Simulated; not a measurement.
# TePd4: one candidate of a structure search

Aim: relax a trial structure of TePd4 and see where it ends.

Computed with an electronic-structure code (DFT PBE, scalar-relativistic, plane waves, PAW, unless a step's input says otherwise).

## 1. Starting point

It takes space group Pm-3m (No. 221, cubic). Conventional cell: a = 4.570 Å, b = 4.570 Å, c = 4.570 Å, α = 90.00°, β = 90.00°, γ = 90.00°. Te (site symmetry m-3m) has 6 Pd at 2.28 Å in its first shell of neighbours. Pd (site symmetry m-3m) has 12 Pd at 3.23 Å in its first shell of neighbours. Pd (site symmetry 4/mmm) has 2 Te at 2.28 Å in its first shell of neighbours.

Coordinates:

```cif
data_structure
_symmetry_space_group_name_H-M 'Pm-3m'
_symmetry_Int_Tables_number 221
_cell_length_a 4.5700
_cell_length_b 4.5700
_cell_length_c 4.5700
_cell_angle_alpha 90.000
_cell_angle_beta 90.000
_cell_angle_gamma 90.000
_cell_volume 95.44
loop_
_atom_site_label
_atom_site_type_symbol
_atom_site_symmetry_multiplicity
_atom_site_Wyckoff_symbol
_atom_site_fract_x
_atom_site_fract_y
_atom_site_fract_z
_atom_site_occupancy
Te1 Te 1 b 0.50000 0.50000 0.50000 1
Pd1 Pd 1 a 0.00000 0.00000 0.00000 1
Pd2 Pd 3 c 0.50000 0.50000 0.00000 1
```

Recipe of the guess: species swapped into a database cell of Ni4N (Pm-3m, No. 221), with Pd on the Ni sites and Te on the N sites. Lengths come from tabulated atomic sizes and are only a guess.

## 2. The guess as it stands, on a coarse mesh

Input file input.yaml:

```yaml
crystal:
  lattice:
    - [4.56996652, 0.0, 0.0]
    - [0.0, 4.56996652, 0.0]
    - [0.0, 0.0, 4.56996652]
  atoms:
    - { symbol: Te, position: [0.5, 0.5, 0.5] }
    - { symbol: Pd, position: [0.0, 0.0, 0.0] }
    - { symbol: Pd, position: [0.5, 0.5, 0.0] }
    - { symbol: Pd, position: [0.5, 0.0, 0.5] }
    - { symbol: Pd, position: [0.0, 0.5, 0.5] }
basis:
  ecutwfc: 420
kpoints:
  mp_grid: { grid: [4, 4, 4] }
hamiltonian:
  xc: pbe
scf:
  occupations: { method: gaussian, width: 0.1 }
  lower_state_search: "off"
output:
  forces: true
  stress: true
  eigenvalues: true
```

On the command line:

```sh
> dft run input.yaml --threads 1 --pin off --max-ram 2560MiB --backend cpu --events-out ev --progress --plain --runs-dir out
```

Log, cut to the lines that bear on the results:

```text
Warning: RAYON_NUM_THREADS=1 ignored (pool sized by the plan → 1); use --threads N
[...]
Pseudopotentials: kind: paw
Pseudopotential: Te, paw, valence charge 16, recommended cutoff 420 eV (normal), Te.paw
Pseudopotential: Pd, paw, valence charge 18, recommended cutoff 420 eV (normal), Pd.paw
Functional definition: PBE
[...]
Crystal: 5 atoms, lattice volume = 95.442 Å³
Basis set: ecut = 420 eV, 1863 PW (Γ), exchange–correlation on 64×64×64 points (8 copies of the dense FFT grid, shifted against one another)
Bands: 53, of which v1, the nominal top of the filled ones, is band 44 counted from 1 (43 counted from 0)
Symmetry: 48 space group operations
Space group: Pm-3m (ITA 221), of the structure as read, at distance tolerance 4.6e-5 Å
k-points: 10 of 64
[...]
SCF iter   1: F=—  HF=-34867.028873 eV  |F-HF|=—  |Δ(HF+E_count)|=         —  Δρ=6.60e-3  dr2=6.74e-2  ethr=1.77e-3  ⟨swp⟩=6.5  Hψ=2147  notcnv=0  defer=9
[...]
SCF iter   7: F=-34867.021761 eV  HF=-34867.021761 eV  |F-HF|=3.42e-8  |Δ(HF+E_count)|=   1.83e-7  Δρ=8.33e-6  dr2=9.72e-8  ethr=1.14e-10  ⟨swp⟩=8.2  Hψ=2453  notcnv=0
[...]
SCF converged after 7 iterations
Free energy (F): -34867.021761 eV
[...]
E sigma→0 (E₀):  -34867.006675 eV
Entropy (-TS):   -0.030172 eV (-6.034 meV/atom)
Fermi energy:    14.775718 eV
[...]
--- Forces (eV/Å), atoms counted from 1 ---
  atom   1  Te     0.00000000    -0.00000000     0.00000000
  atom   2  Pd    -0.00000000     0.00000000     0.00000000
  atom   3  Pd     0.00000000     0.00000000    -0.00000000
  atom   4  Pd     0.00000000    -0.00000000     0.00000000
  atom   5  Pd     0.00000000     0.00000000     0.00000000
[...]
--- Stress (GPa, compression-positive) ---
       26.146418       0.000000       0.000000
        0.000000      26.146418       0.000000
       -0.000000       0.000000      26.146418
  P = ⅓ Tr σ = 26.1464 GPa (261.464 kbar)
--- Band table (eV; the first three rows and the last of 10) ---
[...]
```

Wall time 5.8 s (1 thread of Intel Xeon at 2.50GHz (Skylake/Cascade Lake), shared host); peak memory 0.38 GiB.

From the probe: pressure 26.1 GPa, largest force 0.00 eV/Å, gap on this mesh none (metal). A cheap, loose relaxation comes first.

## 3. A loose first relaxation

Edit input.yaml of step 2 so:

```diff
@@ -24 +24,6 @@
   eigenvalues: true
+relax:
+  adjacent_minimum: "off"
+  f_tol: 0.04
+  max_steps: 70
+  cell: { stress_tol: 0.4 }
```

On the command line:

```sh
> dft run input.yaml --threads 1 --pin off --max-ram 2560MiB --backend cpu --events-out ev --progress --plain --runs-dir out
```

Log:

```text
Warning: RAYON_NUM_THREADS=1 ignored (pool sized by the plan → 1); use --threads N
Engine: dft, x86_64-unknown-linux-gnu
[... 4 set-up lines as earlier in the session ...]
  parameter kappa = 0.804
  parameter beta = 0.06672455060314922
  exchange = pbe_x(kappa = kappa, mu = beta*pi^2/3)
  correlation = pbe_c(beta = beta)
Crystal: 5 atoms, lattice volume = 95.442 Å³
Basis set: ecut = 420 eV, 1863 PW (Γ), exchange–correlation on 64×64×64 points (8 copies of the dense FFT grid, shifted against one another)
Bands: 53, of which v1, the nominal top of the filled ones, is band 44 counted from 1 (43 counted from 0)
[... 2 set-up lines as earlier in the session ...]
k-points: 10 of 64
Non-local potential: Te, projectors of the file, l = 0: 2, l = 1: 2, l = 2: 2, l = 3: 2
Non-local potential: Pd, projectors of the file, l = 0: 2, l = 1: 2, l = 2: 2, l = 3: 1
PAW form: soft (Blöchl's): semilocal exchange-correlation on the pseudo side does not see the compensation charge
PAW one-centre angular grid: Te, 590 points (default); XC on 64 Gauss nodes
PAW one-centre angular grid: Pd, 590 points (default); XC on 64 Gauss nodes
Initial density: superposition of atomic densities (neutral atoms: chi_scale 0, normalization atom), corrected by the library's trained network
Initial wavefunctions: pseudopotential atomic-orbital guess
Functional: x = pbe(κ = 0.804, μ = 0.2195149727645171), c = pbe(β = 0.06672455060314922)
SCF iter   1: F=—  HF=-34867.028873 eV  |F-HF|=—  |Δ(HF+E_count)|=         —  Δρ=6.60e-3  dr2=6.74e-2  ethr=1.77e-3  ⟨swp⟩=6.5  Hψ=2147  notcnv=0  defer=9
preconditioner: auto → Kerker (q_TF=auto, 2.692 Å⁻¹)  [metal: Δε(μ)=0.079 eV  Ē_g=8.539 eV  σ=0.100 eV  W_gap=0.41  n_scr=26 (ndim 8)  ℏωp=25.8 eV  f_vac=0.000  D(μ)=5.23/eV (n_scr^D=56)]
SCF iter   2: F=—  HF=-34867.025050 eV  |F-HF|=—  |Δ(HF+E_count)|=   3.82e-3  Δρ=3.18e-3  dr2=2.15e-2  ethr=7.66e-5  ⟨swp⟩=1.0  Hψ=610  notcnv=0  defer=10
SCF iter   3: F=—  HF=-34867.021924 eV  |F-HF|=—  |Δ(HF+E_count)|=   3.13e-3  Δρ=7.43e-4  dr2=1.52e-3  ethr=2.44e-5  ⟨swp⟩=1.1  Hψ=507  notcnv=0  defer=10
SCF iter   4: F=—  HF=-34867.021720 eV  |F-HF|=—  |Δ(HF+E_count)|=   2.04e-4  Δρ=2.23e-4  dr2=4.13e-5  ethr=1.72e-6  ⟨swp⟩=2.0  Hψ=681  notcnv=0  defer=10
SCF iter   5: F=—  HF=-34867.021759 eV  |F-HF|=—  |Δ(HF+E_count)|=   3.90e-5  Δρ=7.52e-5  dr2=4.92e-6  ethr=4.69e-8  ⟨swp⟩=2.1  Hψ=743  notcnv=0  defer=10
SCF iter   6: F=—  HF=-34867.021761 eV  |F-HF|=—  |Δ(HF+E_count)|=   2.05e-6  Δρ=3.16e-5  dr2=1.19e-6  ethr=5.59e-9  ⟨swp⟩=2.2  Hψ=756  notcnv=0  defer=10
SCF iter   7: F=-34867.021761 eV  HF=-34867.021761 eV  |F-HF|=3.44e-8  |Δ(HF+E_count)|=   1.83e-7  Δρ=8.33e-6  dr2=9.74e-8  ethr=1.14e-10  ⟨swp⟩=9.5  Hψ=2524  notcnv=0
SCF 1 converged in 7 iterations: F = -34867.021761 eV  dr2 = 9.74e-8
relax step   1: F+E_penalty+E_count = -34867.02176134 eV  Δ(F+E_penalty+E_count) = +0.000e0 eV  max|allowed force component| = 6.258e-29 eV/Å  Δτ_max = 0.0000 Å  P = +26.146 GPa  Ω = 95.442 Å³  (7 SCF iters, dr2 threshold 1.00e-7 eV, accepted)
Crystal: 5 atoms, lattice volume = 109.980 Å³
Basis set: ecut = 420 eV, 2109 PW (Γ), exchange–correlation on 64×64×64 points (8 copies of the dense FFT grid, shifted against one another)
Initial density: handed on by an earlier stage of this run
Initial wavefunctions: those handed on with the density
iter 1 solved again at ethr=3.87e-4 eV; its pass at ethr=3.10e-3 eV (dr2=3.41e-1 eV) is discarded
SCF iter   1: F=—  HF=-34868.438548 eV  |F-HF|=—  |Δ(HF+E_count)|=         —  Δρ=1.45e-2  dr2=3.41e-1  ethr=3.87e-4  ⟨swp⟩=1.9  Hψ=2679  notcnv=0
preconditioner: auto → Resta (q_TF=auto, 2.629 Å⁻¹)  ε∞=10.8  [insulator: Δε(μ)=0.177 eV  Ē_g=7.684 eV  σ=0.100 eV  W_gap=0.78  n_scr=32 (ndim 8)  ℏωp=24.0 eV  f_vac=0.001  D(μ)=2.94/eV (n_scr^D=18)  ε∞_Penn≈10.8]
SCF iter   2: F=—  HF=-34868.381872 eV  |F-HF|=—  |Δ(HF+E_count)|=   5.67e-2  Δρ=7.40e-3  dr2=8.52e-2  ethr=3.87e-4  ⟨swp⟩=1.9  Hψ=542  notcnv=0
SCF iter   3: F=—  HF=-34868.367464 eV  |F-HF|=—  |Δ(HF+E_count)|=   1.44e-2  Δρ=1.74e-3  dr2=4.54e-3  ethr=9.68e-5  ⟨swp⟩=2.2  Hψ=676  notcnv=0
SCF iter   4: F=—  HF=-34868.367920 eV  |F-HF|=—  |Δ(HF+E_count)|=   4.56e-4  Δρ=4.24e-4  dr2=2.09e-4  ethr=5.16e-6  ⟨swp⟩=2.2  Hψ=724  notcnv=0
SCF iter   5: F=—  HF=-34868.367841 eV  |F-HF|=—  |Δ(HF+E_count)|=   7.89e-5  Δρ=1.12e-4  dr2=2.31e-5  ethr=2.37e-7  ⟨swp⟩=2.0  Hψ=730  notcnv=0
SCF iter   6: F=—  HF=-34868.367846 eV  |F-HF|=—  |Δ(HF+E_count)|=   5.19e-6  Δρ=4.20e-5  dr2=2.33e-6  ethr=2.62e-8  ⟨swp⟩=2.0  Hψ=727  notcnv=0
SCF iter   7: F=-34868.367846 eV  HF=-34868.367846 eV  |F-HF|=4.04e-8  |Δ(HF+E_count)|=   4.87e-7  Δρ=1.31e-5  dr2=2.22e-7  ethr=5.68e-10  ⟨swp⟩=7.2  Hψ=2234  notcnv=0
SCF 2 converged in 7 iterations: F = -34868.367846 eV  dr2 = 2.22e-7
relax step   2: F+E_penalty+E_count = -34868.36784629 eV  Δ(F+E_penalty+E_count) = -1.346e0 eV  max|allowed force component| = 1.452e-29 eV/Å  Δτ_max = 0.0000 Å  P = +6.053 GPa  Ω = 109.980 Å³  energy of the carried Pulay correction = -5.870e-3 eV  (7 SCF iters, dr2 threshold 5.00e-7 eV, accepted)
Crystal: 5 atoms, lattice volume = 115.261 Å³
Basis set: ecut = 420 eV, 2301 PW (Γ), exchange–correlation on 64×64×64 points (8 copies of the dense FFT grid, shifted against one another)
iter 1 solved again at ethr=4.72e-5 eV; its pass at ethr=3.10e-3 eV (dr2=4.15e-2 eV) is discarded
SCF iter   1: F=—  HF=-34868.498643 eV  |F-HF|=—  |Δ(HF+E_count)|=         —  Δρ=4.87e-3  dr2=4.17e-2  ethr=4.72e-5  ⟨swp⟩=1.9  Hψ=2545  notcnv=0
preconditioner: auto → Resta (q_TF=auto, 2.608 Å⁻¹)  ε∞=11.2  [insulator: Δε(μ)=0.146 eV  Ē_g=7.329 eV  σ=0.100 eV  W_gap=0.70  n_scr=32 (ndim 8)  ℏωp=23.5 eV  f_vac=0.010  D(μ)=3.22/eV (n_scr^D=26)  ε∞_Penn≈11.2]
SCF iter   2: F=—  HF=-34868.491636 eV  |F-HF|=—  |Δ(HF+E_count)|=   7.01e-3  Δρ=2.45e-3  dr2=1.05e-2  ethr=4.72e-5  ⟨swp⟩=1.0  Hψ=530  notcnv=0
SCF iter   3: F=—  HF=-34868.489729 eV  |F-HF|=—  |Δ(HF+E_count)|=   1.91e-3  Δρ=5.90e-4  dr2=6.00e-4  ethr=1.19e-5  ⟨swp⟩=2.1  Hψ=622  notcnv=0
SCF iter   4: F=—  HF=-34868.489771 eV  |F-HF|=—  |Δ(HF+E_count)|=   4.16e-5  Δρ=1.46e-4  dr2=2.43e-5  ethr=6.82e-7  ⟨swp⟩=2.2  Hψ=759  notcnv=0
SCF iter   5: F=—  HF=-34868.489415 eV  |F-HF|=—  |Δ(HF+E_count)|=   3.56e-4  Δρ=3.62e-5  dr2=2.77e-6  ethr=2.76e-8  ⟨swp⟩=2.0  Hψ=748  notcnv=0
SCF iter   6: F=-34868.489415 eV  HF=-34868.489415 eV  |F-HF|=7.06e-8  |Δ(HF+E_count)|=   6.75e-7  Δρ=1.21e-5  dr2=2.25e-7  ethr=5.68e-10  ⟨swp⟩=6.2  Hψ=2110  notcnv=0
SCF 3 converged in 6 iterations: F = -34868.489415 eV  dr2 = 2.25e-7
relax step   3: F+E_penalty+E_count = -34868.48941523 eV  Δ(F+E_penalty+E_count) = -1.216e-1 eV  max|allowed force component| = 1.762e-29 eV/Å  Δτ_max = 0.0000 Å  P = +1.626 GPa  Ω = 115.261 Å³  energy of the carried Pulay correction = -7.803e-3 eV  (6 SCF iters, dr2 threshold 5.00e-7 eV, accepted)
Crystal: 5 atoms, lattice volume = 117.721 Å³
Basis set: ecut = 420 eV, 2325 PW (Γ), exchange–correlation on 64×64×64 points (8 copies of the dense FFT grid, shifted against one another)
iter 1 solved again at ethr=8.44e-6 eV; its pass at ethr=3.10e-3 eV (dr2=7.42e-3 eV) is discarded
SCF iter   1: F=—  HF=-34868.502314 eV  |F-HF|=—  |Δ(HF+E_count)|=         —  Δρ=2.14e-3  dr2=8.12e-3  ethr=8.44e-6  ⟨swp⟩=2.0  Hψ=2212  notcnv=0
preconditioner: auto → LDOS  [insulator: Δε(μ)=0.142 eV  Ē_g=7.186 eV  σ=0.100 eV  W_gap=0.68  n_scr=32 (ndim 8)  ℏωp=23.2 eV  f_vac=0.013  D(μ)=3.54/eV (n_scr^D=26)  ε∞_Penn≈11.4  β→1.0]
SCF iter   2: F=—  HF=-34868.501497 eV  |F-HF|=—  |Δ(HF+E_count)|=   8.17e-4  Δρ=2.00e-3  dr2=4.40e-3  ethr=8.44e-6  ⟨swp⟩=2.1  Hψ=775  notcnv=0
SCF iter   3: F=—  HF=-34868.500581 eV  |F-HF|=—  |Δ(HF+E_count)|=   9.16e-4  Δρ=4.17e-4  dr2=2.60e-4  ethr=5.00e-6  ⟨swp⟩=2.0  Hψ=748  notcnv=0
SCF iter   4: F=—  HF=-34868.500101 eV  |F-HF|=—  |Δ(HF+E_count)|=   4.80e-4  Δρ=6.77e-5  dr2=8.12e-6  ethr=2.95e-7  ⟨swp⟩=2.0  Hψ=717  notcnv=0
SCF iter   5: F=-34868.500101 eV  HF=-34868.500101 eV  |F-HF|=1.69e-7  |Δ(HF+E_count)|=   9.59e-8  Δρ=1.27e-5  dr2=2.54e-7  ethr=5.68e-10  ⟨swp⟩=5.0  Hψ=2449  notcnv=0
SCF 4 converged in 5 iterations: F = -34868.500101 eV  dr2 = 2.54e-7
relax step   4: F+E_penalty+E_count = -34868.50010052 eV  Δ(F+E_penalty+E_count) = -1.069e-2 eV  max|allowed force component| = 1.008e-28 eV/Å  Δτ_max = 0.0000 Å  P = -0.090 GPa  Ω = 117.721 Å³  energy of the carried Pulay correction = -8.672e-3 eV  (5 SCF iters, dr2 threshold 5.00e-7 eV, accepted)
Basis set: ecut = 420 eV, 2325 PW (Γ), exchange–correlation on 72×72×72 points (8 copies of the dense FFT grid, shifted against one another)
Initial wavefunctions: pseudopotential atomic-orbital guess (no wavefunctions were taken with the density)
iter 1 solved again at ethr=3.59e-7 eV; its pass at ethr=3.10e-3 eV (dr2=3.16e-4 eV) is discarded
SCF iter   1: F=—  HF=-34868.511062 eV  |F-HF|=—  |Δ(HF+E_count)|=         —  Δρ=6.51e-4  dr2=4.64e-5  ethr=3.59e-7  ⟨swp⟩=3.0  Hψ=3408  notcnv=0
preconditioner: auto → LDOS  [insulator: Δε(μ)=0.134 eV  Ē_g=7.169 eV  σ=0.100 eV  W_gap=0.65  n_scr=32 (ndim 8)  ℏωp=23.2 eV  f_vac=0.016  D(μ)=3.75/eV (n_scr^D=26)  ε∞_Penn≈11.5  β→1.0]
SCF iter   2: F=—  HF=-34868.513426 eV  |F-HF|=—  |Δ(HF+E_count)|=   2.36e-3  Δρ=2.52e-4  dr2=6.70e-5  ethr=5.28e-8  ⟨swp⟩=2.0  Hψ=971  notcnv=0
SCF iter   3: F=—  HF=-34868.513402 eV  |F-HF|=—  |Δ(HF+E_count)|=   2.37e-5  Δρ=7.90e-5  dr2=6.61e-6  ethr=5.28e-8  ⟨swp⟩=2.0  Hψ=931  notcnv=0
SCF iter   4: F=—  HF=-34868.513410 eV  |F-HF|=—  |Δ(HF+E_count)|=   7.38e-6  Δρ=1.19e-5  dr2=1.51e-7  ethr=7.51e-9  ⟨swp⟩=2.0  Hψ=712  notcnv=0
SCF iter   5: F=-34868.513410 eV  HF=-34868.513410 eV  |F-HF|=4.73e-10  |Δ(HF+E_count)|=   2.81e-8  Δρ=1.33e-6  dr2=2.23e-9  ethr=3.64e-12  ⟨swp⟩=4.5  Hψ=2540  notcnv=0
SCF 5 converged in 5 iterations: F = -34868.513410 eV  dr2 = 2.23e-9
relax step   5: F+E_penalty+E_count = -34868.51340952 eV  Δ(F+E_penalty+E_count) = -1.331e-2 eV  max|allowed force component| = 6.490e-29 eV/Å  Δτ_max = 0.0000 Å  P = +0.174 GPa  Ω = 117.721 Å³  stress off target by 1.74e-1 GPa  SCF on the basis re-selected at this cell (its energy is not comparable with the rows above)  (5 SCF iters)
basis re-selected at this cell: Δ(F+E_penalty+E_count) = -1.331e-2 eV, ΔP = +0.264 GPa vs the last step (what re-selecting the basis moved, of the pressure what is left beyond the Pulay correction that the steps carried, after the strain that the cell walked since its last selection, with what the two solves' SCF thresholds leave and, on support functions, any second-order correction that the steps lacked; it is no measure of the basis error at this ecutwfc). The dense FFT grid was sized anew with the basis: this SCF ran on 36×36×36 points, the steps before it on 32×32×32, so part of this shift can come from that change (see relax.cell in the input reference). This SCF's stress stands 1.74e-1 GPa from its target on what of the cell is left free (relax.cell.stress_tol is 4.00e-1 GPa) and its largest allowed force component is 6.49e-29 eV/Å (relax.f_tol is 4.00e-2 eV/Å): within both
SCF converged after 5 iterations
Free energy (F): -34868.513410 eV
Harris-Foulkes:  -34868.513410 eV  (|F-HF|=4.73e-10)
Internal energy: -34868.494629 eV  (E = F + TS)
E sigma→0 (E₀):  -34868.504020 eV
Entropy (-TS):   -0.018780 eV (-3.756 meV/atom)
Fermi energy:    10.950501 eV
--- Per-component energies (eV) ---
  E_band       = -1360.525496
  E_kinetic    = 2240.475359
  E_local      = -11471.461066  (includes V_loc(G=0)·N_el)
  E_nonlocal   = 568.743170
  E_hartree    = 4977.398631
  E_xc         = -793.077213
  E_vxc        = -942.373253  (∫ρ·V_xc dr)
  E_paw        = -19672.358457  (= ΣΔE_a)
  E_vpaw       = -1710.704782  (= ΣTr[D̂ρ^β])
  E_aug_tail   = 0.000550  (compensation charges beyond the density's cutoff)
  E_ewald      = -10718.215604
  E_smearing   = -0.018780  (= −TS)
  E_closure    = 0.000000  (closes the sum)
  Σ components = -34868.513410   (vs F -34868.513410, Δ=0.00e0)
--- Forces (eV/Å), atoms counted from 1 ---
  atom   1  Te    -0.00000000    -0.00000000    -0.00000000
  atom   2  Pd     0.00000000    -0.00000000    -0.00000000
  atom   3  Pd     0.00000000     0.00000000    -0.00000000
  atom   4  Pd     0.00000000    -0.00000000    -0.00000000
  atom   5  Pd     0.00000000     0.00000000     0.00000000
  max |Σ_I F_I| component: 2.66e-29 eV/Å
--- Stress (GPa, compression-positive) ---
        0.174456       0.000000      -0.000000
        0.000000       0.174456       0.000000
       -0.000000       0.000000       0.174456
  P = ⅓ Tr σ = 0.1745 GPa (1.745 kbar)
--- Band table (eV; the first three rows and the last of 10) ---
  k-point 0: bands = ["-72.5815", "-72.5796", "-72.5796", "-71.3792", "-38.8145", "-38.8145", "-38.8145", "-38.1314", "-38.1314", "-38.1314", "-38.1291", "-38.1291", "-38.1291", "-37.1499", "-37.1499", "-37.1499", "-26.4297", "-26.4297", "-26.3576", "-26.3576", "-26.3576", "-2.1051", "7.6831", "7.8555", "7.8555", "7.8555", "8.0151", "8.0151", "8.0151", "8.5212", "8.5212", "8.7597", "8.7597", "9.4052", "9.4052", "9.4052", "9.7231", "9.7231", "9.7231", "10.2600", "10.6340", "10.6340", "10.8815", "10.8815", "10.8815", "12.9985", "14.8101", "14.8101", "16.2554", "16.2554", "16.2554", "19.1386", "19.2270"]
  k-point 1: bands = ["-72.5812", "-72.5798", "-72.5796", "-71.3792", "-38.8183", "-38.8145", "-38.8145", "-38.1315", "-38.1311", "-38.1311", "-38.1295", "-38.1295", "-38.1291", "-37.1499", "-37.1499", "-37.1499", "-26.4297", "-26.4187", "-26.3576", "-26.3570", "-26.3570", "-1.9121", "6.0594", "7.2759", "7.2759", "7.9056", "7.9840", "8.4199", "8.4199", "8.5383", "8.7721", "8.9404", "9.3360", "9.4897", "9.5027", "9.5027", "9.7233", "10.0777", "10.0777", "10.1280", "10.6115", "10.6387", "10.7011", "10.7011", "10.8797", "13.3531", "14.3389", "14.7312", "16.3193", "16.3193", "16.9383", "18.4434", "18.8726"]
  k-point 2: bands = ["-72.5808", "-72.5801", "-72.5796", "-71.3792", "-38.8221", "-38.8144", "-38.8144", "-38.1315", "-38.1305", "-38.1305", "-38.1302", "-38.1302", "-38.1291", "-37.1500", "-37.1499", "-37.1499", "-26.4297", "-26.4077", "-26.3576", "-26.3564", "-26.3564", "-1.6917", "5.0103", "7.0014", "7.0014", "7.9608", "8.5258", "8.5258", "8.5320", "8.5513", "8.6796", "9.2065", "9.2618", "9.4384", "9.6353", "9.6353", "9.7235", "9.9122", "10.2675", "10.2675", "10.5906", "10.5906", "10.6883", "10.6883", "10.8779", "13.1653", "14.1328", "14.6437", "16.1244", "16.1244", "17.9219", "19.2012", "19.2012"]
  k-point 9: bands = ["-72.5801", "-72.5801", "-72.5801", "-71.3792", "-38.8378", "-38.8143", "-38.8143", "-38.1387", "-38.1387", "-38.1387", "-38.1225", "-38.1225", "-38.1225", "-37.1499", "-37.1499", "-37.1499", "-26.3966", "-26.3966", "-26.3552", "-26.3552", "-26.3552", "-0.7154", "4.6435", "4.6435", "4.6435", "8.4547", "8.4547", "8.4547", "8.5115", "8.8275", "8.8275", "8.8275", "9.6860", "9.6860", "10.0053", "10.0053", "10.0053", "10.3266", "10.3266", "10.3266", "10.7756", "10.7756", "12.1650", "12.1650", "12.1650", "12.1935", "12.1935", "12.1935", "14.2655", "20.1556", "20.3643", "20.3643", "20.5723"]
--- Relaxed structure (4 steps of the walk, 4 accepted, 1 SCFs on fresh bases) ---
  F+E_penalty+E_count = -34868.51340952 eV   max|allowed force component| = 6.490e-29 eV/Å   (the final SCF, on the basis selected at the relaxed cell)
  cell:  # Å, volume = 117.7213 Å³
    - [4.901004100292046, 2.5709158580544196e-33, -1.283953296258157e-34]
    - [2.314125198802788e-33, 4.901004100292046, 0.0]
    - [-1.283953296258157e-34, 0.0, 4.901004100292046]
  atoms:
    - { symbol: Te, position: [0.49999999999999994, 0.49999999999999994, 0.49999999999999994] }
    - { symbol: Pd, position: [4.2283673248203114e-34, 2.5285917557055525e-35, -1.4047731976063341e-36] }
    - { symbol: Pd, position: [0.49999999999999994, 0.49999999999999994, 2.669069075467048e-35] }
    - { symbol: Pd, position: [0.49999999999999994, -2.8095463951957673e-36, 0.49999999999999994] }
    - { symbol: Pd, position: [3.5259807260117297e-34, 0.49999999999999994, 0.49999999999999994] }
```

It took 31 s on 1 thread of Intel Xeon at 2.50GHz (Skylake/Cascade Lake), shared host; peak memory 0.42 GiB.

Relaxation path:

| step | energy from step 1 (eV/cell) | largest force component (eV/Å) | pressure (GPa) | volume (Å³) |
| --- | --- | --- | --- | --- |
| 1 | 0.0000 | 0.0000 | 26.15 | 95.44 |
| 2 | -1.3461 | 0.0000 | 6.05 | 109.98 |
| 3 | -1.4677 | 0.0000 | 1.63 | 115.26 |
| 4 | -1.4783 | 0.0000 | -0.09 | 117.72 |
| 5 | -1.4916 | 0.0000 | 0.17 | 117.72 |

Step 1 is the start. Step 5 repeats the geometry before it on a plane-wave basis chosen anew for that cell, so its energy need not be comparable with the rows above.

|  | before | after | change |
| --- | --- | --- | --- |
| a (Å) | 4.570 | 4.901 | +7.2 % |
| b (Å) | 4.570 | 4.901 | +7.2 % |
| c (Å) | 4.570 | 4.901 | +7.2 % |
| volume (Å³/atom) | 19.09 | 23.54 | +23.3 % |
| shortest distance (Å) | 2.285 | 2.451 | +7.2 % |
| space group (0.01 Å) | Pm-3m | Pm-3m | same |

The run keeps the 48 symmetry operations of the start, so it could not have lowered the symmetry.

[end of part 1 of 2]
